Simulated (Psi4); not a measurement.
# CH3Br (bromomethane) at M06-2X/cc-pVTZ

Aim: the vertical ionisation energy of CH3Br (bromomethane) at M06-2X/cc-pVTZ, from 2 runs. 

The calculation is run with Psi4 1.11.

1 further run of the same task is left out (set aside as unsound or not needed).

**Measured values to compare with.**

NIST CCCBDB quotes, for the gas: dipole moment 1.81 D.

The results are compared with them further down.

## 1. The structure to begin with

The species is CH3Br (5 atoms), meant as a singlet with charge 0. SMILES: `CBr`. The coordinates come from a PBE0-D4/def2-TZVP relaxation.

Bond lengths: C1–Br2 1.933 Å, C1–H3 1.086 Å, C1–H4 1.086 Å, C1–H5 1.086 Å. Angles: Br2–C1–H3 108.0°, Br2–C1–H4 108.0°, Br2–C1–H5 108.0°, H3–C1–H4 110.9°, H3–C1–H5 110.9°, H4–C1–H5 110.9°.

## 2. Energy and gradient at M06-2X/cc-pVTZ

job.in reads:

```
memory 1.6 GB

molecule {
  0 1
  C     -0.20087789     0.23357015     0.16705179
  Br     1.89180482    -2.20039710    -1.57451981
  H      0.97604354     1.84002633     0.66386079
  H     -0.95676834    -0.66915202     1.84815215
  H     -1.71020214     0.79595264    -1.10454492
  units bohr
  symmetry c1
  no_reorient
  no_com
}

set {
  puream               true
  e_convergence        1e-09
  d_convergence        1e-08
  scf_type             pk
  dft_radial_points    99
  dft_spherical_points 590
}

E, wfn = gradient("m06-2x/cc-pVTZ", return_wfn=True)
oeprop(wfn, "LOWDIN_CHARGES", "WIBERG_LOWDIN_INDICES", "MULLIKEN_CHARGES", title="M06-2X")
print_variables()
```

On the command line:

```console
$ psi4 -i job.in -o job.out -n 1
```

job.out:

```text
[...]
  Running in c1 symmetry.
[...]
  Nuclear repulsion =   89.459743218934321
[...]
  Multiplicity = 1
[...]
  Nalpha       = 22
  Nbeta        = 22
[...]
    Number of basis functions: 115
[...]
   @RKS iter   1: -2613.88510810158732   -1.61880e+00   9.51716e-03 ADIIS/DIIS
[...]
   @RKS iter  10: -2614.14146753603427   -5.91172e-12   2.31676e-09 DIIS
[...]
    Orbital Energies [Eh]
    ---------------------
    Doubly Occupied:
       1A   -485.364740     2A    -63.353230     3A    -57.173903
       4A    -57.171488     5A    -57.171488     6A    -10.592651
       7A     -9.017915     8A     -6.841054     9A     -6.831991
      10A     -6.831991    11A     -2.874865    12A     -2.871575
      13A     -2.871575    14A     -2.863206    15A     -2.863205
      16A     -0.901152    17A     -0.757220    18A     -0.515967
      19A     -0.515937    20A     -0.443691    21A     -0.337179
      22A     -0.337175
[...]
  @RKS Final Energy: -2614.14146753603427
   => Energetics <=
    Nuclear Repulsion Energy =             89.4597432189343209
    One-Electron Energy =               -3813.9015333661786826
    Two-Electron Energy =                1156.4522959551293297
    DFT Exchange-Correlation Energy =     -46.1519733439193303
    Empirical Dispersion Energy =           0.0000000000000000
    VV10 Nonlocal Energy =                  0.0000000000000000
    Total Energy =                      -2614.1414675360342699
[...]
 Multipole Moments:
 ------------------------------------------------------------------------------------
     Multipole            Electronic (a.u.)      Nuclear  (a.u.)        Total (a.u.)
 ------------------------------------------------------------------------------------
 L = 1.  Multiply by 2.5417464519 to convert [e a0] to [Debye]
 Dipole X            :        -63.7535759           63.3169744           -0.4366015
 Dipole Y            :         74.1534758          -73.6456506            0.5078251
 Dipole Z            :         53.0617838          -52.6984146            0.3633692
 Magnitude           :                                                    0.7619346
[...]
  -Total Gradient:
     Atom            X                  Y                   Z
    ------   -----------------  -----------------  -----------------
       1        0.002069783994    -0.002506451648    -0.001874000103
       2       -0.001022580201     0.001192747202     0.000856298117
       3        0.001190558589     0.001598408633     0.000478344884
       4       -0.000745381280    -0.000893362889     0.001644476549
       5       -0.001410542015     0.000519172021    -0.001197368995
[...]
  Mulliken Charges: (a.u.)
   Center  Symbol    Alpha    Beta     Spin     Total
       1     C     3.12875  3.12875  0.00000 -0.25750
       2    BR    17.56874 17.56874  0.00000 -0.13748
       3     H     0.43419  0.43419  0.00000  0.13163
       4     H     0.43417  0.43417  0.00000  0.13166
       5     H     0.43415  0.43415  0.00000  0.13169
   Total alpha = 22.00000, Total beta = 22.00000, Total charge =  0.00000
  Lowdin Charges: (a.u.)
   Center  Symbol    Alpha    Beta     Spin     Total
       1     C     3.02113  3.02113  0.00000 -0.04226
[...]
```

Wall time 71 s (1 thread of Intel Xeon 6975P-C (Granite Rapids), shared host); peak memory 1.5 GiB.

## 3. The doublet cation: a single-point energy at UM06-2X/cc-pVTZ

calc.in reads:

```
memory 1.6 GB

molecule system {
  1 2
  C     -0.106300     0.123600     0.088400
  Br     1.001100    -1.164400    -0.833200
  H      0.516500     0.973700     0.351300
  H     -0.506300    -0.354100     0.978000
  H     -0.905000     0.421200    -0.584500
  symmetry c1
}

set basis cc-pVTZ
set reference uks
set puream true
set e_convergence 1e-09
set d_convergence 1e-08
set scf_type pk
set dft_radial_points 99
set dft_spherical_points 590
set maxiter 200

e_tot, wfn = energy('m06-2x', return_wfn=True)
print_variables()
```

On the command line:

```console
$ psi4 -n 1 calc.in calc.out
```

calc.out:

```text
[...]
  Running in c1 symmetry.
[...]
  Nuclear repulsion =   89.459743213779106
[...]
  Multiplicity = 2
[...]
  Nalpha       = 22
  Nbeta        = 21
[...]
    Number of basis functions: 115
[...]
   @UKS iter   1: -2613.57471069194844   -1.30840e+00   8.41228e-03 ADIIS/DIIS
[...]
   @UKS iter  62: -2613.75215958319268   -7.73070e-12   7.29045e-10 DIIS
[...]
   @S^2 Observed:                7.545218708E-01
[...]
    Orbital Energies [Eh]
    ---------------------
    Alpha Occupied:
       1A   -485.727573     2A    -63.712819     3A    -57.536858
       4A    -57.531679     5A    -57.529320     6A    -10.841756
       7A     -9.377127     8A     -7.206290     9A     -7.192703
      10A     -7.184134    11A     -3.237140    12A     -3.235496
      13A     -3.227603    14A     -3.219033    15A     -3.218087
      16A     -1.225361    17A     -1.031010    18A     -0.778027
      19A     -0.762387    20A     -0.736154    21A     -0.679724
      22A     -0.643984
    Alpha Virtual:
      23A     -0.225930    24A     -0.111669    25A     -0.068863
[...]
  @UKS Final Energy: -2613.75215958319268
   => Energetics <=
    Nuclear Repulsion Energy =             89.4597432137791060
    One-Electron Energy =               -3799.4546725701593459
    Two-Electron Energy =                1142.2337131156637042
    DFT Exchange-Correlation Energy =     -45.9909433424758802
    Empirical Dispersion Energy =           0.0000000000000000
    VV10 Nonlocal Energy =                  0.0000000000000000
    Total Energy =                      -2613.7521595831926788
[...]
 Multipole Moments:
 ------------------------------------------------------------------------------------
     Multipole            Electronic (a.u.)      Nuclear  (a.u.)        Total (a.u.)
 ------------------------------------------------------------------------------------
 L = 1.  Multiply by 2.5417464519 to convert [e a0] to [Debye]
 Dipole X            :          4.0674687           -4.6833051           -0.6158364
 Dipole Y            :         -4.7253310            5.4472597            0.7219286
 Dipole Z            :         -3.3613597            3.8978624            0.5365026
 Magnitude           :                                                    1.0900782
[...]
```

Run time: 3 min. Hardware: 1 thread of Intel Xeon 6975P-C (Granite Rapids), shared host; peak memory 1.5 GiB.

## 4. Outcome

Level: M06-2X/cc-pVTZ.

| quantity | value |
| --- | --- |
| singlet CH3Br: total energy | -2614.14147 Eh |
| singlet CH3Br: dipole moment | 1.94 D |
| singlet CH3Br: HOMO energy | -9.17 eV |
| singlet CH3Br: LUMO energy | 0.89 eV |
| singlet CH3Br: HOMO–LUMO gap | 10.07 eV |
| singlet CH3Br: largest force on an atom | 0.193 eV/Å |
| doublet cation: total energy | -2613.75216 Eh |
| doublet cation: HOMO energy (highest over α and β) | -17.10 eV |
| doublet cation: LUMO energy (lowest over α and β) | -11.74 eV |
| doublet cation: ⟨S²⟩ | 0.755 |
| vertical ionisation energy (to the doublet cation) | 10.594 eV |

In words: Removing an electron at fixed nuclei costs 10.59 eV (244 kcal/mol). −ε(HOMO) before ionisation, 9.17 eV, is 1.42 eV below this ionisation energy. Mulliken charges (singlet CH3Br) run from -0.26 on C1 to +0.13 on H5; they depend strongly on the basis. At M06-2X/cc-pVTZ: The measured dipole moment is 1.81 D (NIST CCCBDB); the computed value is 0.13 D (7 %) too high.
